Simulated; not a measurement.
# GaCS+ (triplet): the correlation ladder, cc-pVDZ, part 2 of 2

Gaussian basis; cc-pVDZ, core rule «outside noble gas», up to 20 orbitals frozen.

### 7 CCSDT(Q) on ROHF

in.yaml

```yaml
crystal:
  periodic: [false, false, false]
  atoms:
    - {symbol: C, position_ang: [0.000000, -1.160693, 0.575194]}
    - {symbol: S, position_ang: [0.000000, 0.246092, 1.574708]}
    - {symbol: Ga, position_ang: [0.000000, 0.086769, -0.823279]}
basis:
  gaussian: {orbitals: cc-pVDZ}
total_charge: 1
magnetization: {spin_polarized: false, initial_magnetization: 2}
correlation: {method: ccsdt_q, electrons: outside_noble_gas}
```

Run with:

```sh
dft run in.yaml --threads 1 --pin off --events-out ev --progress --plain --max-ram 2393MiB
```

Log:

```text
Functional definition: HF
  name "HF"
  cite "Fock, Z. Phys. 61, 126 (1930) doi:10.1007/BF01340294"
  parent pbe
  exchange = exact_x
  correlation = 0
1181 factors; integrals over basis functions are off by at most 1.5e-7 eV
mean field evaluation 1: about -64165.1416 eV, gradient 2.6e1 eV
mean field evaluation 2: about -64165.2157 eV, gradient 2.5e1 eV
mean field evaluation 4: about -64168.7972 eV, gradient 4.3e0 eV
mean field evaluation 8: about -64169.3486 eV, gradient 1.0e0 eV
mean field evaluation 16: about -64169.3975 eV, gradient 4.2e-5 eV
mean field evaluation 32: about -64170.5924 eV, gradient 3.9e-6 eV
mean field evaluation 64: about -64158.8647 eV, gradient 2.8e1 eV
mean field evaluation 96: about -64169.3975 eV, gradient 4.2e-3 eV
mean field evaluation 128: about -64167.3345 eV, gradient 1.5e1 eV
mean field evaluation 160: about -64170.5882 eV, gradient 4.2e-1 eV
mean field evaluation 192: about -64169.6997 eV, gradient 4.0e0 eV
mean field evaluation 224: about -64167.7615 eV, gradient 1.0e0 eV
mean field evaluation 256: about -64169.3972 eV, gradient 1.2e-1 eV
mean field evaluation 288: about -64168.1161 eV, gradient 5.7e0 eV
mean field evaluation 320: about -64167.5412 eV, gradient 1.0e1 eV
mean field evaluation 352: about -64165.4860 eV, gradient 1.3e1 eV
mean field evaluation 384: about -64167.2688 eV, gradient 1.6e-2 eV
mean field evaluation 416: about -64170.5921 eV, gradient 7.0e-2 eV
mean field evaluation 448: about -64167.7196 eV, gradient 6.1e-2 eV
mean field evaluation 480: about -64167.7561 eV, gradient 1.0e0 eV
mean field evaluation 512: about -64166.1466 eV, gradient 1.5e0 eV
mean field evaluation 544: about -64166.1400 eV, gradient 3.2e0 eV
mean field evaluation 576: about -64165.6659 eV, gradient 2.1e-3 eV
mean field evaluation 608: about -64165.2309 eV, gradient 2.0e-3 eV
mean field evaluation 640: about -64164.3661 eV, gradient 2.1e0 eV
mean field evaluation 672: about -64165.0554 eV, gradient 5.7e0 eV
mean field evaluation 704: about -64170.5923 eV, gradient 2.8e-2 eV
mean field evaluation 736: about -64167.7196 eV, gradient 8.9e-3 eV
mean field evaluation 768: about -64167.7662 eV, gradient 8.8e-1 eV
mean field evaluation 800: about -64167.5205 eV, gradient 4.3e-1 eV
mean field evaluation 832: about -64167.7196 eV, gradient 2.6e-2 eV
mean field evaluation 864: about -64166.1565 eV, gradient 3.8e-4 eV
mean field evaluation 896: about -64163.5331 eV, gradient 2.5e1 eV
mean field evaluation 928: about -64170.5924 eV, gradient 3.3e-3 eV
mean field evaluation 960: about -64167.7201 eV, gradient 1.5e-1 eV
mean field evaluation 992: about -64167.5383 eV, gradient 4.3e-2 eV
mean field evaluation 1024: about -64166.1566 eV, gradient 1.7e-1 eV
mean field evaluation 1056: about -64165.6646 eV, gradient 2.0e-1 eV
mean field -64170.59237320 eV, -2358.2257733252 hartree, gradient 2.3e-6 eV, S^2 2.000000; 16 other end points of the search recorded, 0 dependent functions left out
mean field evaluation 1088: about -64169.6486 eV, gradient 3.3e-1 eV
mean field evaluation 1120: about -64170.9271 eV, gradient 7.7e-3 eV
mean field evaluation 1152: about -64169.8832 eV, gradient 4.0e0 eV
mean field evaluation 1184: about -64168.6298 eV, gradient 1.5e1 eV
mean field evaluation 1216: about -64169.9634 eV, gradient 3.3e0 eV
determinant -64170.59237320 eV, -2358.2257733252 hartree, with singles and doubles -64178.63676769 eV, -2358.5213993701 hartree
determinant -64169.39745086 eV, -2358.1818607392 hartree, with singles and doubles -64177.56385592 eV, -2358.4819705899 hartree
determinant -64167.78609986 eV, -2358.1226446821 hartree, with singles and doubles -64175.64727957 eV, -2358.4115377081 hartree
determinant -64167.71957363 eV, -2358.1201998885 hartree, with singles and doubles -64175.46397519 eV, -2358.4048013966 hartree
determinant -64167.53833692 eV, -2358.1135395623 hartree, with singles and doubles -64175.85867744 eV, -2358.4193064366 hartree
determinant -64167.26878577 eV, -2358.1036337400 hartree, with singles and doubles -64175.63581729 eV, -2358.4111164770 hartree
20 core orbitals not correlated: weight in the atoms' cores, before any rotation towards them, 0.981 or more for the frozen orbitals, at most 0.018 for the correlated occupied ones
reference -64170.59237320 eV, -2358.2257733252 hartree; 7, 5 occupied and 32, 34 virtual orbitals, 1181 factors
second order -7.39327125 eV of doubles, -0.12937794 eV of singles
cycle   1  -7.52699737 eV  change   -1.2e-3 eV  update   1.5e-1
cycle   2  -8.09722469 eV  change   -5.7e-1 eV  update   8.9e-2
cycle   3  -8.57375281 eV  change   -4.8e-1 eV  update   4.3e-2
cycle   4  -8.57139785 eV  change    2.4e-3 eV  update   1.8e-2
cycle   5  -8.53764449 eV  change    3.4e-2 eV  update   1.0e-2
cycle   6  -8.55282982 eV  change   -1.5e-2 eV  update   4.1e-3
cycle   7  -8.55834828 eV  change   -5.5e-3 eV  update   2.6e-3
cycle   8  -8.55561418 eV  change    2.7e-3 eV  update   1.4e-3
cycle   9  -8.55631613 eV  change   -7.0e-4 eV  update   9.1e-4
cycle  10  -8.55671815 eV  change   -4.0e-4 eV  update   5.0e-4
cycle  11  -8.55669266 eV  change    2.5e-5 eV  update   3.2e-4
cycle  12  -8.55711475 eV  change   -4.2e-4 eV  update   1.9e-4
cycle  13  -8.55714269 eV  change   -2.8e-5 eV  update   1.2e-4
cycle  14  -8.55715182 eV  change   -9.1e-6 eV  update   6.8e-5
cycle  15  -8.55719126 eV  change   -3.9e-5 eV  update   4.0e-5
cycle  16  -8.55722779 eV  change   -3.7e-5 eV  update   2.3e-5
cycle  17  -8.55723367 eV  change   -5.9e-6 eV  update   1.3e-5
cycle  18  -8.55724242 eV  change   -8.8e-6 eV  update   8.2e-6
cycle  19  -8.55724158 eV  change    8.4e-7 eV  update   4.6e-6
cycle  20  -8.55723596 eV  change    5.6e-6 eV  update   2.9e-6
cycle  21  -8.55723788 eV  change   -1.9e-6 eV  update   1.8e-6
cycle  22  -8.55723851 eV  change   -6.4e-7 eV  update   1.2e-6
cycle  23  -8.55723897 eV  change   -4.6e-7 eV  update   9.0e-7
perturbative correction -0.04357627 eV, -0.0016013985 hartree
Total energy: -64179.19318844 eV, -2358.5418474555 hartree
```

It took 64 s on 1 thread of AMD EPYC 7B13, shared host; peak memory 0.62 GiB.

From the report: correlation -8.6008 eV; T1 0.041; largest double amplitude 0.12.

### 8 CCSDT(Q) on UHF

in.yaml: that of step 7 with these lines changed.

```diff
@@ -9,3 +9,3 @@
 total_charge: 1
-magnetization: {spin_polarized: false, initial_magnetization: 2}
+magnetization: {spin_polarized: true, initial_magnetization: 2}
 correlation: {method: ccsdt_q, electrons: outside_noble_gas}
```

Same command.

Log:

```text
Functional definition: HF
  name "HF"
  cite "Fock, Z. Phys. 61, 126 (1930) doi:10.1007/BF01340294"
  parent pbe
  exchange = exact_x
  correlation = 0
1181 factors; integrals over basis functions are off by at most 1.5e-7 eV
mean field evaluation 1: about -64165.0109 eV, gradient 2.1e1 eV
mean field evaluation 2: about -64165.0892 eV, gradient 2.0e1 eV
mean field evaluation 4: about -64169.0655 eV, gradient 3.3e0 eV
mean field evaluation 8: about -64169.6266 eV, gradient 5.3e-1 eV
mean field evaluation 16: about -64169.6599 eV, gradient 1.8e-1 eV
mean field evaluation 32: about -64169.7958 eV, gradient 5.7e-1 eV
mean field evaluation 64: about -64169.6624 eV, gradient 1.9e-1 eV
mean field evaluation 96: about -64169.6490 eV, gradient 3.6e-1 eV
mean field evaluation 128: about -64167.4236 eV, gradient 3.0e0 eV
mean field evaluation 160: about -64169.8989 eV, gradient 8.0e-1 eV
mean field evaluation 192: about -64170.8739 eV, gradient 4.0e-1 eV
mean field evaluation 224: about -64169.6809 eV, gradient 1.2e0 eV
mean field evaluation 256: about -64167.9374 eV, gradient 1.2e0 eV
mean field evaluation 288: about -64164.1143 eV, gradient 1.8e1 eV
mean field evaluation 320: about -64169.6504 eV, gradient 6.8e-3 eV
mean field evaluation 352: about -64167.2443 eV, gradient 2.5e0 eV
mean field evaluation 384: about -64167.4946 eV, gradient 6.0e-1 eV
mean field evaluation 416: about -64168.1974 eV, gradient 1.5e0 eV
mean field evaluation 448: about -64169.8069 eV, gradient 1.9e-1 eV
mean field evaluation 480: about -64168.0049 eV, gradient 1.3e-2 eV
mean field evaluation 512: about -64167.9552 eV, gradient 6.5e-1 eV
mean field evaluation 544: about -64169.0470 eV, gradient 1.2e-2 eV
mean field evaluation 576: about -64167.5757 eV, gradient 7.4e-1 eV
mean field evaluation 608: about -64167.3528 eV, gradient 1.8e0 eV
mean field evaluation 640: about -64168.0351 eV, gradient 3.7e-3 eV
mean field evaluation 672: about -64166.8382 eV, gradient 3.6e0 eV
mean field evaluation 704: about -64168.7947 eV, gradient 1.3e0 eV
mean field evaluation 736: about -64168.7788 eV, gradient 2.8e-1 eV
mean field evaluation 768: about -64164.1145 eV, gradient 1.8e1 eV
mean field evaluation 800: about -64170.8362 eV, gradient 2.0e-1 eV
mean field evaluation 832: about -64167.9966 eV, gradient 6.9e-3 eV
mean field evaluation 864: about -64169.6504 eV, gradient 4.0e-3 eV
mean field evaluation 896: about -64167.7458 eV, gradient 7.7e-1 eV
mean field evaluation 928: about -64166.5871 eV, gradient 2.6e0 eV
mean field evaluation 960: about -64168.6553 eV, gradient 2.9e-1 eV
mean field evaluation 992: about -64168.7424 eV, gradient 1.9e-1 eV
mean field evaluation 1024: about -64168.7877 eV, gradient 1.5e-1 eV
mean field evaluation 1056: about -64167.5223 eV, gradient 7.2e-2 eV
mean field evaluation 1088: about -64161.1371 eV, gradient 2.0e1 eV
mean field evaluation 1120: about -64169.7235 eV, gradient 2.8e-6 eV
mean field -64170.92710699 eV, -2358.2380745654 hartree, gradient 5.7e-6 eV, S^2 2.363806; 21 other end points of the search recorded, 0 dependent functions left out
determinant -64170.92710699 eV, -2358.2380745654 hartree, with singles and doubles -64178.63784907 eV, -2358.5214391100 hartree
determinant -64169.81409490 eV, -2358.1971721252 hartree, with singles and doubles -64177.39748720 eV, -2358.4758566523 hartree
determinant -64169.72347925 eV, -2358.1938420617 hartree, with singles and doubles -64177.55594133 eV, -2358.4816797341 hartree
determinant -64169.65043664 eV, -2358.1911577953 hartree, with singles and doubles -64177.57934025 eV, -2358.4825396287 hartree
determinant -64169.04698572 eV, -2358.1689813831 hartree, with singles and doubles -64175.73905429 eV, -2358.4149103668 hartree
determinant -64168.46481385 eV, -2358.1475869615 hartree, with singles and doubles -64175.42018516 eV, -2358.4031921425 hartree
determinant -64168.03510929 eV, -2358.1317956101 hartree, with singles and doubles -64175.78528518 eV, -2358.4166093206 hartree
determinant -64168.00492169 eV, -2358.1306862361 hartree, with singles and doubles -64175.61568397 eV, -2358.4103765913 hartree
determinant -64167.99664905 eV, -2358.1303822224 hartree, with singles and doubles -64175.47764472 eV, -2358.4053037424 hartree
determinant -64167.79678184 eV, -2358.1230372376 hartree, with singles and doubles -64175.03492746 eV, -2358.3890341830 hartree
determinant -64167.43000797 eV, -2358.1095585466 hartree, with singles and doubles -64175.52591579 eV, -2358.4070776715 hartree
20 core orbitals not correlated: weight in the atoms' cores, before any rotation towards them, 0.978 or more for the frozen orbitals, at most 0.021 for the correlated occupied ones
reference -64170.92710699 eV, -2358.2380745654 hartree; 7, 5 occupied and 32, 34 virtual orbitals, 1181 factors
second order -6.70799127 eV of doubles, -0.00000000 eV of singles
cycle   1  -7.03096133 eV  change   -3.2e-1 eV  update   1.3e-1
cycle   2  -7.59166107 eV  change   -5.6e-1 eV  update   7.2e-2
cycle   3  -8.12841740 eV  change   -5.4e-1 eV  update   5.7e-2
cycle   4  -8.14790445 eV  change   -1.9e-2 eV  update   3.4e-2
cycle   5  -8.17671440 eV  change   -2.9e-2 eV  update   2.3e-2
cycle   6  -8.24130594 eV  change   -6.5e-2 eV  update   9.5e-3
cycle   7  -8.23003143 eV  change    1.1e-2 eV  update   4.9e-3
cycle   8  -8.22775802 eV  change    2.3e-3 eV  update   2.9e-3
cycle   9  -8.23419996 eV  change   -6.4e-3 eV  update   1.8e-3
cycle  10  -8.23019968 eV  change    4.0e-3 eV  update   1.1e-3
cycle  11  -8.23290155 eV  change   -2.7e-3 eV  update   6.9e-4
cycle  12  -8.23318244 eV  change   -2.8e-4 eV  update   4.0e-4
cycle  13  -8.23320360 eV  change   -2.1e-5 eV  update   2.6e-4
cycle  14  -8.23344222 eV  change   -2.4e-4 eV  update   1.4e-4
cycle  15  -8.23346497 eV  change   -2.3e-5 eV  update   9.0e-5
cycle  16  -8.23345705 eV  change    7.9e-6 eV  update   4.5e-5
cycle  17  -8.23348762 eV  change   -3.1e-5 eV  update   2.6e-5
cycle  18  -8.23346067 eV  change    2.7e-5 eV  update   1.2e-5
cycle  19  -8.23345836 eV  change    2.3e-6 eV  update   6.2e-6
cycle  20  -8.23346116 eV  change   -2.8e-6 eV  update   3.5e-6
cycle  21  -8.23346218 eV  change   -1.0e-6 eV  update   2.2e-6
cycle  22  -8.23346300 eV  change   -8.1e-7 eV  update   1.4e-6
perturbative correction -0.05414826 eV, -0.0019899117 hartree
Total energy: -64179.21471825 eV, -2358.5426386613 hartree
```

Run time: 1.7 min. Hardware: 1 thread of AMD EPYC 7B13, shared host; peak memory 0.49 GiB.

From the report: ⟨S²⟩ of the determinant 2.364 (pure triplet: 2.00); correlation -8.2876 eV; T1 0.075; largest double amplitude 0.13.

### 9 The ladder

No level here is safe as a reference; RCCSDT(Q) serves as a yardstick only. Rows without a time are mean-field rows or come out of runs for another level: lower rungs of the coupled-cluster runs, or the Hartree-Fock search.

Differences are taken before rounding.

| method | energy from the lowest ROHF (kJ/mol) | from RCCSDT(Q) (kJ/mol) | time |
| --- | --- | --- | --- |
| ROHF | 0.0 | +829.9 |  |
| UHF | -32.3 | +797.6 |  |
| RMP2 | -725.8 | +104.1 |  |
| UMP2 | -679.5 | +150.4 |  |
| RCCSD | -776.3 | +53.6 |  |
| UCCSD | -777.7 | +52.2 |  |
| RCCSD(T) | -823.0 | +6.9 | 24 s |
| UCCSD(T) | -820.3 | +9.6 | 53 s |
| BCCD(T) | -823.1 | +6.8 | 26 s |
| RCCSDT | -825.7 | +4.2 |  |
| UCCSDT | -826.7 | +3.1 |  |
| RCCSDT(Q) | -829.9 | 0 | 64 s |
| UCCSDT(Q) | -832.0 | -2.1 | 1.7 min |

Among the levels timed on like hardware and quicker than the yardstick, those that no quicker one beats, quickest first: RCCSD(T) (24 s, +6.9 kJ/mol); BCCD(T) (26 s, +6.8 kJ/mol).

Not comparable, so not listed: CISD as a restricted active space (open shells left free, so some higher excitations enter) (they don't share determinant, frozen orbitals or solution with the rows shown, or repeat one).

### 10 Summary of results

This closing draws on all 2 parts.

| quantity | value |
| --- | --- |
| RCCSDT(Q) from the ROHF energy | -8.6010 eV |
| RMP2 from RCCSDT(Q) | +104.1 kJ/mol |
| UMP2 from RCCSDT(Q) | +150.4 kJ/mol |
| RCCSD from RCCSDT(Q) | +53.6 kJ/mol |
| RCCSD(T) from RCCSDT(Q) | +6.9 kJ/mol |
| UCCSD(T) from RCCSDT(Q) | +9.6 kJ/mol |
| UCCSDT(Q) from RCCSDT(Q) | -2.1 kJ/mol |
| T1 diagnostic | 0.041 |

In words: RCCSD(T) lands +6.9 kJ/mol from the yardstick (0.8 % of the correlation energy). CCSD(T) misses by +6.9 kJ/mol on the restricted determinant and by +9.6 kJ/mol on the unrestricted one; the two need not hold the same state or core. Warnings: spin contamination.
